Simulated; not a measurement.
# MnBC3: a trial structure relaxed

The task: take a trial cell of MnBC3 to zero force and stress.

Program: an electronic-structure code. Level of theory: DFT PBE, scalar-relativistic, plane waves, PAW. These are calculated values, not measurements.

**1. The structure to begin with**

The structure is hexagonal, space group P-6m2 (No. 187). Conventional cell: a = 3.722 Å, b = 3.722 Å, c = 4.468 Å, α = 90.00°, β = 90.00°, γ = 120.00°. Around Mn (site symmetry -6m2) lie 8 C at 2.23 to 2.42 Å. B (site symmetry -6m2) has 9 C at 2.15 to 2.42 Å as nearest neighbours. Around C (site symmetry 3m) lie 5 C at 2.22 to 2.42 Å and 3 B at 2.42 Å and 3 Mn at 2.42 Å. C (site symmetry -6m2) is surrounded by 3 B at 2.15 Å and 2 Mn at 2.23 Å and 6 C at 2.42 Å.

Coordinates:

```cif
data_structure
_symmetry_space_group_name_H-M 'P-6m2'
_symmetry_Int_Tables_number 187
_cell_length_a 3.7224
_cell_length_b 3.7224
_cell_length_c 4.4676
_cell_angle_alpha 90.000
_cell_angle_beta 90.000
_cell_angle_gamma 120.000
_cell_volume 53.61
loop_
_atom_site_label
_atom_site_type_symbol
_atom_site_symmetry_multiplicity
_atom_site_Wyckoff_symbol
_atom_site_fract_x
_atom_site_fract_y
_atom_site_fract_z
_atom_site_occupancy
Mn1 Mn 1 b 0.00000 0.00000 0.50000 1
B1 B 1 c 0.33333 0.66667 0.00000 1
C1 C 2 i 0.66667 0.33333 0.24892 1
C2 C 1 a 0.00000 0.00000 0.00000 1
```

A structure generator made this guess: species swapped into a database cell of GaFe3As (P-6m2, No. 187), with B on the Ga sites, C on the Fe sites and Mn on the As sites. Its size is a rough estimate.

**2. A first look at the guess**

The input, input.yaml:

```yaml
crystal:
  lattice:
    - [3.72237658, 0.0, 0.0]
    - [-1.86118829, 3.22367268, 0.0]
    - [0.0, 0.0, 4.46760153]
  atoms:
    - { symbol: Mn, position: [0.0, 0.0, 0.5], spin: 4.0 }
    - { symbol: B, position: [0.33333333, 0.66666667, 0.0] }
    - { symbol: C, position: [0.66666667, 0.33333333, 0.248919] }
    - { symbol: C, position: [0.66666667, 0.33333333, 0.751081] }
    - { symbol: C, position: [0.0, 0.0, 0.0] }
basis:
  ecutwfc: 420
kpoints:
  mp_grid: { grid: [6, 6, 4] }
hamiltonian:
  xc: pbe
scf:
  occupations: { method: gaussian, width: 0.1 }
  lower_state_search: "off"
output:
  forces: true
  stress: true
  eigenvalues: true
  populations: true
magnetization:
  spin_polarized: true
```

Launch:

```
> dft run input.yaml --threads 1 --pin off --max-ram 2560MiB --backend cpu --events-out ev --progress --plain --runs-dir out
```

The log of the run, cut to the lines that bear on the results:

```text
Warning: RAYON_NUM_THREADS=1 ignored (pool sized by the plan → 1); use --threads N
[...]
Pseudopotentials: kind: paw
Pseudopotential: Mn, paw, valence charge 15, recommended cutoff 420 eV (normal), Mn.paw
Pseudopotential: B, paw, valence charge 3, recommended cutoff 420 eV (normal), B.paw
Pseudopotential: C, paw, valence charge 4, recommended cutoff 420 eV (normal), C.paw
Functional definition: PBE
[...]
Crystal: 5 atoms, lattice volume = 53.610 Å³
Basis set: ecut = 420 eV, 1047 PW (Γ), exchange–correlation on 50×50×60 points (8 copies of the dense FFT grid, shifted against one another)
Bands: 22, of which v1, the nominal top of the filled ones, is band 15 counted from 1 (14 counted from 0)
Symmetry: 12 space group operations
Space group: P-6m2 (ITA 187), of the structure as read, at distance tolerance 3.8e-5 Å
Magnetic group: BNS 187.209 (UNI 1439), of the structure as read, at distance tolerance 3.8e-5 Å
k-points: 21 of 144 (time reversal used)
[...]
Starting moments: Σ|m| = 4 μB on 1 of 5 sites
[...]
SCF iter   1: F=—  HF=-4794.989263 eV  |F-HF|=—  |Δ(HF+E_count)|=         —  Δρ=9.16e-2 (↑4.33e-2 ↓9.16e-2)  dr2=1.31e1  dr2_m=4.24e-1  M=2.781 μB ∫|m|=3.316 μB  β_m=0.30  ethr=3.10e-3  ⟨swp⟩=4.0  Hψ=3359  notcnv=0
[...]
spin=Collinear: Kerker preconditioning applied to the charge; magnetization (m = ρ↑ − ρ↓) channel mixes plain (no charge-response kernel on spin).
[...]
SCF converged after 12 iterations
Magnetization: 2.9385 μB (16.4692 up, 13.5308 down)
Absolute magnetization: 4.0408 μB (∫|ρ↑−ρ↓|, with the PAW one-centre terms)
Spin contamination: 0.4956 ħ² per cell (⟨S²⟩ above its minimum at these occupations)
Per-site moments (μB) at R_I (Å): [(3.1446885345540063, 0.9214428155624999), (0.024243077836149703, 0.8865099871006826), (-0.17203266855317972, 0.9174584968280075), (-0.17203266855318006, 0.9174584968280075), (-0.10340817932764067, 0.8865099871006826)]
Free energy (F): -4793.867480 eV
[...]
E sigma→0 (E₀):  -4793.864180 eV
Entropy (-TS):   -0.006600 eV (-1.320 meV/atom)
Fermi energy:    8.960972 eV
[...]
--- Forces (eV/Å), atoms counted from 1 ---
  atom   1  Mn    -0.00000000    -0.00000000     0.00000000
  atom   2  B      0.00000000     0.00000000     0.00000000
  atom   3  C      0.00000000    -0.00000000    -0.15912339
  atom   4  C      0.00000000    -0.00000000     0.15912339
  atom   5  C     -0.00000000    -0.00000000     0.00000000
[...]
--- Stress (GPa, compression-positive) ---
      -28.162704      -0.000000       0.000000
        0.000000     -28.162704       0.000000
        0.000000       0.000000     -35.633585
  P = ⅓ Tr σ = -30.6530 GPa (-306.530 kbar)
--- Band table (eV; the first three rows and the last of 42) ---
[... band rows left out ...]
[...]
--- Löwdin populations: 5 sites ---
  site symbol       q [e]    m [muB]
     0     Mn     13.9292     3.4645
     1      B      2.9489     0.0435
     2      C      4.3638    -0.2222
     3      C      4.3638    -0.2222
     4      C      4.2719    -0.1322
  spilling = 0.004085 (of n_electrons = 30.000000)
```

It took 9.1 s on 1 thread of Intel Xeon at 2.70GHz, shared host; peak memory 0.37 GiB.

Site by site:

```tsv
atom	moment in the atom's sphere (μB)	Löwdin electrons
Mn1	3.14	13.93
B2	0.02	2.95
C3	-0.17	4.36
C4	-0.17	4.36
C5	-0.10	4.27
```

The probe gives pressure -30.7 GPa, largest force 0.16 eV/Å, gap on this mesh none (metal). A guess like this is first relaxed loosely on the coarse mesh.

**3. A loose first relaxation**

input.yaml, as its differences from that of step 2:

```diff
@@ -27 +27,6 @@
   spin_polarized: true
+relax:
+  adjacent_minimum: "off"
+  f_tol: 0.04
+  max_steps: 70
+  cell: { stress_tol: 0.4 }
```

Launch:

```
> dft run input.yaml --threads 1 --pin off --max-ram 2560MiB --backend cpu --events-out ev --progress --plain --runs-dir out
```

The log of the run:

```text
Warning: RAYON_NUM_THREADS=1 ignored (pool sized by the plan → 1); use --threads N
Engine: dft, x86_64-unknown-linux-gnu
[... 5 set-up lines as earlier in the session ...]
  parameter kappa = 0.804
  parameter beta = 0.06672455060314922
  exchange = pbe_x(kappa = kappa, mu = beta*pi^2/3)
  correlation = pbe_c(beta = beta)
Crystal: 5 atoms, lattice volume = 53.610 Å³
Basis set: ecut = 420 eV, 1047 PW (Γ), exchange–correlation on 50×50×60 points (8 copies of the dense FFT grid, shifted against one another)
Bands: 22, of which v1, the nominal top of the filled ones, is band 15 counted from 1 (14 counted from 0)
[... 2 set-up lines as earlier in the session ...]
Magnetic group: BNS 187.209 (UNI 1439), of the structure as read, at distance tolerance 3.8e-5 Å
k-points: 21 of 144 (time reversal used)
Non-local potential: Mn, projectors of the file, l = 0: 3, l = 1: 2, l = 2: 3, l = 3: 1
Non-local potential: B, projectors of the file, l = 0: 2, l = 1: 2, l = 2: 1
Non-local potential: C, projectors of the file, l = 0: 2, l = 1: 2, l = 2: 1
PAW form: soft (Blöchl's): semilocal exchange-correlation on the pseudo side does not see the compensation charge
PAW one-centre angular grid: Mn, 590 points (default); XC on 64 Gauss nodes
PAW one-centre angular grid: B, 110 points (default); XC on 64 Gauss nodes
PAW one-centre angular grid: C, 110 points (default); XC on 64 Gauss nodes
Initial density: superposition of atomic densities (chi_scale 0.1, normalization cell, long waves kept (reshape's long-wave potential 0.03 eV rms))
Starting moments: Σ|m| = 4 μB on 1 of 5 sites
Initial wavefunctions: pseudopotential atomic-orbital guess
Functional: x = pbe(κ = 0.804, μ = 0.2195149727645171), c = pbe(β = 0.06672455060314922)
SCF iter   1: F=—  HF=-4794.989263 eV  |F-HF|=—  |Δ(HF+E_count)|=         —  Δρ=9.16e-2 (↑4.33e-2 ↓9.16e-2)  dr2=1.31e1  dr2_m=4.24e-1  M=2.781 μB ∫|m|=3.316 μB  β_m=0.30  ethr=3.10e-3  ⟨swp⟩=4.0  Hψ=3359  notcnv=0
preconditioner: auto → Kerker (q_TF=auto, 2.477 Å⁻¹)  [metal: Δε(μ)=0.009 eV  Ē_g=7.311 eV  σ=0.100 eV  W_gap=0.05  n_scr=20 (ndim 8)  ℏωp=23.8 eV  f_vac=0.000  D(μ)=3.27/eV (n_scr^D=22)]
spin=Collinear: Kerker preconditioning applied to the charge; magnetization (m = ρ↑ − ρ↓) channel mixes plain (no charge-response kernel on spin).
SCF iter   2: F=—  HF=-4794.240681 eV  |F-HF|=—  |Δ(HF+E_count)|=   7.49e-1  Δρ=5.62e-2 (↑5.62e-2 ↓2.93e-2)  dr2=2.85e0  dr2_m=2.40e-1  M=3.046 μB ∫|m|=3.834 μB  β_m=0.30  ethr=3.10e-3  ⟨swp⟩=2.8  Hψ=2207  notcnv=0  defer=47
Mixer restart at iter 2: flushing history
spin-set hold released at iteration 2 (the charge has settled, or the pull on large starting moments outlasts its swing): the magnetisation degrees of freedom join the quasi-Newton model from the next iteration; the mixer history was flushed
SCF iter   3: F=—  HF=-4793.978322 eV  |F-HF|=—  |Δ(HF+E_count)|=   2.62e-1  Δρ=2.47e-2 (↑1.46e-2 ↓2.47e-2)  dr2=1.11e0  dr2_m=5.19e-2  M=2.984 μB ∫|m|=3.858 μB  β_m=0.28  ethr=3.10e-3  ⟨swp⟩=2.4  Hψ=1898  notcnv=0  defer=45
SCF iter   4: F=—  HF=-4793.897276 eV  |F-HF|=—  |Δ(HF+E_count)|=   8.10e-2  Δρ=1.32e-2 (↑1.26e-2 ↓1.32e-2)  dr2=2.49e-1  dr2_m=3.80e-2  M=2.996 μB ∫|m|=3.921 μB  β_m=0.52  ethr=3.10e-3  ⟨swp⟩=2.1  Hψ=1228  notcnv=0  defer=47
SCF iter   5: F=—  HF=-4793.866501 eV  |F-HF|=—  |Δ(HF+E_count)|=   3.08e-2  Δρ=4.09e-3 (↑4.09e-3 ↓3.31e-3)  dr2=1.79e-2  dr2_m=2.81e-3  M=2.953 μB ∫|m|=4.000 μB  β_m=0.62  ethr=8.29e-4  ⟨swp⟩=2.5  Hψ=1598  notcnv=0  defer=45
SCF iter   6: F=—  HF=-4793.867596 eV  |F-HF|=—  |Δ(HF+E_count)|=   1.10e-3  Δρ=1.86e-3 (↑1.86e-3 ↓1.54e-3)  dr2=7.42e-3  dr2_m=1.62e-4  M=2.940 μB ∫|m|=4.028 μB  β_m=0.74  ethr=5.95e-5  ⟨swp⟩=2.1  Hψ=1221  notcnv=0  defer=45
SCF iter   7: F=—  HF=-4793.867445 eV  |F-HF|=—  |Δ(HF+E_count)|=   1.51e-4  Δρ=7.34e-4 (↑7.34e-4 ↓4.49e-4)  dr2=7.94e-4  dr2_m=1.95e-5  M=2.938 μB ∫|m|=4.037 μB  β_m=0.87  ethr=2.47e-5  ⟨swp⟩=1.8  Hψ=1039  notcnv=0  defer=45
SCF iter   8: F=—  HF=-4793.867469 eV  |F-HF|=—  |Δ(HF+E_count)|=   2.41e-5  Δρ=1.40e-4 (↑1.21e-4 ↓1.40e-4)  dr2=5.82e-5  dr2_m=2.97e-7  M=2.939 μB ∫|m|=4.040 μB  β_m=0.88  ethr=2.65e-6  ⟨swp⟩=2.0  Hψ=1120  notcnv=0  defer=45
SCF iter   9: F=—  HF=-4793.867481 eV  |F-HF|=—  |Δ(HF+E_count)|=   1.18e-5  Δρ=1.44e-4 (↑1.44e-4 ↓8.95e-5)  dr2=3.48e-5  dr2_m=5.26e-7  M=2.939 μB ∫|m|=4.040 μB  β_m=0.93  ethr=1.94e-7  ⟨swp⟩=2.4  Hψ=1308  notcnv=0  defer=45
SCF iter  10: F=—  HF=-4793.867480 eV  |F-HF|=—  |Δ(HF+E_count)|=   1.59e-6  Δρ=2.60e-5 (↑2.60e-5 ↓2.25e-5)  dr2=1.54e-6  dr2_m=6.80e-8  M=2.938 μB ∫|m|=4.040 μB  β_m=0.86  ethr=1.16e-7  ⟨swp⟩=1.2  Hψ=897  notcnv=0  defer=45
SCF iter  11: F=—  HF=-4793.867480 eV  |F-HF|=—  |Δ(HF+E_count)|=   2.96e-8  Δρ=9.56e-6 (↑8.50e-6 ↓9.56e-6)  dr2=1.24e-7  dr2_m=1.52e-8  M=2.938 μB ∫|m|=4.040 μB  β_m=0.88  ethr=5.13e-9  ⟨swp⟩=2.2  Hψ=1229  notcnv=0  defer=47
iter 12 did not close the SCF: its close was put off until two iterations running show no level that it waits for move by more than its bar (scf_convergence_deferred on its scf_iter line)
SCF iter  12: F=-4793.867480 eV  HF=-4793.867480 eV  |F-HF|=1.40e-9  |Δ(HF+E_count)|=   8.99e-9  Δρ=3.54e-6 (↑2.93e-6 ↓3.54e-6)  dr2=2.34e-9  dr2_m=4.59e-9  M=2.938 μB ∫|m|=4.040 μB  β_m=0.94  ethr=3.33e-10  ⟨swp⟩=6.7  Hψ=3136  notcnv=0
iter 13 did not close the SCF: its close was put off until two iterations running show no level that it waits for move by more than its bar (scf_convergence_deferred on its scf_iter line)
SCF iter  13: F=-4793.867480 eV  HF=-4793.867480 eV  |F-HF|=1.37e-10  |Δ(HF+E_count)|=   3.34e-9  Δρ=8.73e-7 (↑8.73e-7 ↓4.15e-7)  dr2=2.63e-10  dr2_m=1.47e-10  M=2.938 μB ∫|m|=4.040 μB  β_m=0.95  ethr=7.79e-12  ⟨swp⟩=1.4  Hψ=2528  notcnv=0
SCF iter  14: F=-4793.867480 eV  HF=-4793.867480 eV  |F-HF|=9.09e-11  |Δ(HF+E_count)|=  5.82e-11  Δρ=3.76e-7 (↑3.76e-7 ↓1.38e-7)  dr2=1.11e-10  dr2_m=9.26e-12  M=2.938 μB ∫|m|=4.040 μB  ethr=1.00e-12  ⟨swp⟩=1.3  Hψ=2438  notcnv=0
SCF 1 converged in 14 iterations: F = -4793.867480 eV  dr2 = 1.11e-10
relax step   1: F+E_penalty+E_count = -4793.86747964 eV  Δ(F+E_penalty+E_count) = +0.000e0 eV  max|allowed force component| = 1.591e-1 eV/Å  Δτ_max = 0.0000 Å  P = -30.653 GPa  Ω = 53.610 Å³  (14 SCF iters, dr2 threshold 1.00e-7 eV, accepted)
[... from here on, the SCF cycles and remarks between the steps are left out ...]
relax step   2: F+E_penalty+E_count = -4795.13348078 eV  Δ(F+E_penalty+E_count) = -1.266e0 eV  max|allowed force component| = 4.815e-1 eV/Å  Δτ_max = 0.0101 Å  P = -24.250 GPa  Ω = 46.521 Å³  energy of the carried Pulay correction = +1.376e-2 eV  (10 SCF iters, dr2 threshold 5.00e-7 eV, accepted)
relax step   3: F+E_penalty+E_count = -4795.93844104 eV  Δ(F+E_penalty+E_count) = -8.050e-1 eV  max|allowed force component| = 1.288e0 eV/Å  Δτ_max = 0.0572 Å  P = -6.625 GPa  Ω = 39.870 Å³  energy of the carried Pulay correction = +2.857e-2 eV  (13 SCF iters, dr2 threshold 5.00e-7 eV, accepted)
relax step   4: F+E_penalty+E_count = -4796.11822405 eV  Δ(F+E_penalty+E_count) = -1.798e-1 eV  max|allowed force component| = 1.027e0 eV/Å  Δτ_max = 0.1943 Å  P = +24.953 GPa  Ω = 35.612 Å³  energy of the carried Pulay correction = +3.921e-2 eV  (10 SCF iters, dr2 threshold 5.00e-7 eV, accepted)
relax step   5: F+E_penalty+E_count = -4796.26270232 eV  Δ(F+E_penalty+E_count) = -1.445e-1 eV  max|allowed force component| = 1.302e0 eV/Å  Δτ_max = 0.0844 Å  P = +0.359 GPa  Ω = 38.649 Å³  energy of the carried Pulay correction = +3.152e-2 eV  (11 SCF iters, dr2 threshold 5.00e-7 eV, accepted)
relax step   6: F+E_penalty+E_count = -4796.39481923 eV  Δ(F+E_penalty+E_count) = -1.321e-1 eV  max|allowed force component| = 1.027e-1 eV/Å  Δτ_max = 0.0878 Å  P = +2.084 GPa  Ω = 39.098 Å³  energy of the carried Pulay correction = +3.042e-2 eV  (11 SCF iters, dr2 threshold 5.00e-7 eV, accepted)
relax step   7: F+E_penalty+E_count = -4796.39801552 eV  Δ(F+E_penalty+E_count) = -3.196e-3 eV  max|allowed force component| = 5.166e-2 eV/Å  Δτ_max = 0.0086 Å  P = +0.501 GPa  Ω = 39.562 Å³  energy of the carried Pulay correction = +2.931e-2 eV  (7 SCF iters, dr2 threshold 5.00e-7 eV, accepted)
relax step   8: F+E_penalty+E_count = -4796.39800183 eV  Δ(F+E_penalty+E_count) = +1.370e-5 eV  max|allowed force component| = 3.662e-3 eV/Å  Δτ_max = 0.0013 Å  P = +0.006 GPa  Ω = 39.645 Å³  energy of the carried Pulay correction = +2.911e-2 eV  (6 SCF iters, dr2 threshold 5.00e-7 eV, accepted)
relax step   9: F+E_penalty+E_count = -4796.38816435 eV  Δ(F+E_penalty+E_count) = +9.837e-3 eV  max|allowed force component| = 5.587e-3 eV/Å  Δτ_max = 0.0000 Å  P = -0.373 GPa  Ω = 39.645 Å³  stress off target by 3.75e-1 GPa  SCF on the basis re-selected at this cell (its energy is not comparable with the rows above)  (7 SCF iters)
basis re-selected at this cell: Δ(F+E_penalty+E_count) = +9.837e-3 eV, ΔP = -0.379 GPa vs the last step (what re-selecting the basis moved, of the pressure what is left beyond the Pulay correction that the steps carried, after the strain that the cell walked since its last selection, with what the two solves' SCF thresholds leave and, on support functions, any second-order correction that the steps lacked; it is no measure of the basis error at this ecutwfc). The dense FFT grid was sized anew with the basis: this SCF ran on 24×24×30 points, the steps before it on 25×25×30, so part of this shift can come from that change (see relax.cell in the input reference). This SCF's stress stands 3.75e-1 GPa from its target on what of the cell is left free (relax.cell.stress_tol is 4.00e-1 GPa) and its largest allowed force component is 5.59e-3 eV/Å (relax.f_tol is 4.00e-2 eV/Å): within both
SCF converged after 7 iterations
Magnetization: 2.9617 μB (16.4809 up, 13.5191 down)
Absolute magnetization: 3.3406 μB (∫|ρ↑−ρ↓|, with the PAW one-centre terms)
Spin contamination: 0.1937 ħ² per cell (⟨S²⟩ above its minimum at these occupations)
Per-site moments (μB) at R_I (Å): [(2.7396634356274507, 0.8510613589530329), (0.028814945690970203, 0.7932480730281976), (-0.026689386421151512, 0.6397975429572549), (-0.026689386421151595, 0.6397975429572549), (-0.03457217246986553, 0.7932480730281976)]
Free energy (F): -4796.388164 eV
Harris-Foulkes:  -4796.388164 eV  (|F-HF|=1.45e-10)
Internal energy: -4796.377823 eV  (E = F + TS)
E sigma→0 (E₀):  -4796.382994 eV
Entropy (-TS):   -0.010341 eV (-2.068 meV/atom)
Fermi energy:    13.709738 eV
--- Per-component energies (eV) ---
  E_band       = -179.559006
  E_kinetic    = 603.824280
  E_local      = -2344.167429  (includes V_loc(G=0)·N_el)
  E_nonlocal   = 340.841490
  E_hartree    = 949.824786
  E_xc         = -287.078393
  E_vxc        = -358.700517  (∫ρ·V_xc dr)
  E_paw        = -1675.392524  (= ΣΔE_a)
  E_vpaw       = -321.006817  (= ΣTr[D̂ρ^β])
  E_aug_tail   = 0.000001  (compensation charges beyond the density's cutoff)
  E_ewald      = -2384.230035
  E_smearing   = -0.010341  (= −TS)
  E_closure    = -0.000000  (closes the sum)
  Σ components = -4796.388164   (vs F -4796.388164, Δ=0.00e0)
--- Forces (eV/Å), atoms counted from 1 ---
  atom   1  Mn    -0.00000000    -0.00000000     0.00000000
  atom   2  B      0.00000000     0.00000000     0.00000000
  atom   3  C      0.00000000     0.00000000    -0.00558651
  atom   4  C      0.00000000     0.00000000     0.00558651
  atom   5  C     -0.00000000    -0.00000000     0.00000000
  max |Σ_I F_I| component: 4.53e-16 eV/Å
--- Stress (GPa, compression-positive) ---
       -0.371928       0.000000      -0.000000
        0.000000      -0.371928      -0.000000
       -0.000000      -0.000000      -0.374592
  P = ⅓ Tr σ = -0.3728 GPa (-3.728 kbar)
--- Band table (eV; the first three rows and the last of 42) ---
  k-point 0 ↑: bands = ["-67.3426", "-36.1038", "-36.1038", "-36.0872", "-5.6350", "3.8032", "5.8936", "6.7244", "7.6461", "7.6461", "9.3918", "9.3918", "10.9319", "10.9319", "12.1151", "12.1151", "12.5309", "14.4910", "15.4557", "15.9063", "15.9063", "18.0065"]
  k-point 1 ↑: bands = ["-67.3426", "-36.1037", "-36.1037", "-36.0876", "-5.4635", "2.2694", "6.8121", "7.6330", "7.6330", "7.9376", "9.2331", "9.2331", "11.2417", "11.2417", "11.6975", "12.0064", "12.0064", "14.3555", "15.9139", "15.9139", "16.0906", "18.0138"]
  k-point 2 ↑: bands = ["-67.3426", "-36.1036", "-36.1036", "-36.0881", "-5.2721", "1.3450", "7.3122", "7.5512", "7.5512", "8.7053", "9.5846", "9.5846", "10.4118", "10.4118", "11.4677", "12.7719", "12.7719", "15.0134", "15.4397", "15.7342", "15.7342", "18.1862"]
  k-point 20 ↓: bands = ["-64.0007", "-33.0571", "-32.7398", "-32.7376", "-2.4966", "-0.1516", "1.9412", "4.3558", "7.0027", "8.5078", "10.7272", "12.8019", "13.4805", "13.6835", "14.4245", "14.4309", "15.2190", "16.6120", "16.6531", "19.0932", "19.9398", "20.3206"]
--- Relaxed structure (8 steps of the walk, 8 accepted, 1 SCFs on fresh bases) ---
  F+E_penalty+E_count = -4796.38816435 eV   max|allowed force component| = 5.587e-3 eV/Å   (the final SCF, on the basis selected at the relaxed cell)
  cell:  # Å, volume = 39.6450 Å³
    - [3.330778098159868, 0.0, 0.0]
    - [-1.665389049079934, 2.8845384473752644, 0.0]
    - [0.0, 0.0, 4.126358104014705]
  atoms:
    - { symbol: Mn, position: [1.7763568307148546e-17, -3.7007434119706026e-17, 0.5] }
    - { symbol: B, position: [0.33333333333333337, 0.6666666666666667, -1.5531586372044305e-19] }
    - { symbol: C, position: [0.6666666666666669, 0.3333333333333334, 0.18794107387989262] }
    - { symbol: C, position: [0.6666666666666669, 0.3333333333333334, 0.8120589261201074] }
    - { symbol: C, position: [1.7763568307148546e-17, -3.7007434119706026e-17, -1.5531586372044305e-19] }
--- Löwdin populations: 5 sites ---
  site symbol       q [e]    m [muB]
     0     Mn     14.0264     3.0674
     1      B      2.9547     0.0334
     2      C      4.3185    -0.0515
     3      C      4.3185    -0.0515
     4      C      4.2105    -0.0436
  spilling = 0.005712 (of n_electrons = 30.000000)
```

It took 85 s on 1 thread of Intel Xeon at 2.70GHz, shared host; peak memory 0.39 GiB.

Relaxation path:

| step | E - E(step 1) (eV/cell) | largest force component (eV/Å) | pressure (GPa) | volume (Å³) |
| --- | --- | --- | --- | --- |
| 1 | 0.0000 | 0.1591 | -30.65 | 53.61 |
| 2 | -1.2660 | 0.4815 | -24.25 | 46.52 |
| 3 | -2.0710 | 1.2878 | -6.62 | 39.87 |
| 4 | -2.2507 | 1.0274 | 24.95 | 35.61 |
| 5 | -2.3952 | 1.3017 | 0.36 | 38.65 |
| 6 | -2.5273 | 0.1027 | 2.08 | 39.10 |
| 7 | -2.5305 | 0.0517 | 0.50 | 39.56 |
| 8 | -2.5305 | 0.0037 | 0.01 | 39.65 |
| 9 | -2.5207 | 0.0056 | -0.37 | 39.65 |

Step 1 is the start. Step 9 repeats the geometry before it on a plane-wave basis chosen anew for that cell, so its energy need not be comparable with the rows above.

|  | before | after | change |
| --- | --- | --- | --- |
| a (Å) | 3.722 | 3.331 | -10.5 % |
| b (Å) | 3.722 | 3.331 | -10.5 % |
| c (Å) | 4.468 | 4.126 | -7.6 % |
| volume (Å³/atom) | 10.72 | 7.93 | -26.0 % |
| shortest distance (Å) | 2.149 | 1.551 | -27.8 % |
| space group (0.01 Å) | P-6m2 | P-6m2 | same |

The run keeps the 12 symmetry operations of the start, so it could not have lowered the symmetry.

Site by site:

```tsv
atom	moment in the atom's sphere (μB)	Löwdin electrons
Mn1	2.74	14.03
B2	0.03	2.95
C3	-0.03	4.32
C4	-0.03	4.32
C5	-0.03	4.21
```

The Löwdin counts miss 0.17 of the 30 electrons, which the atomic orbitals do not span, so they are no charges.

(Continued in part 2 of 2.)
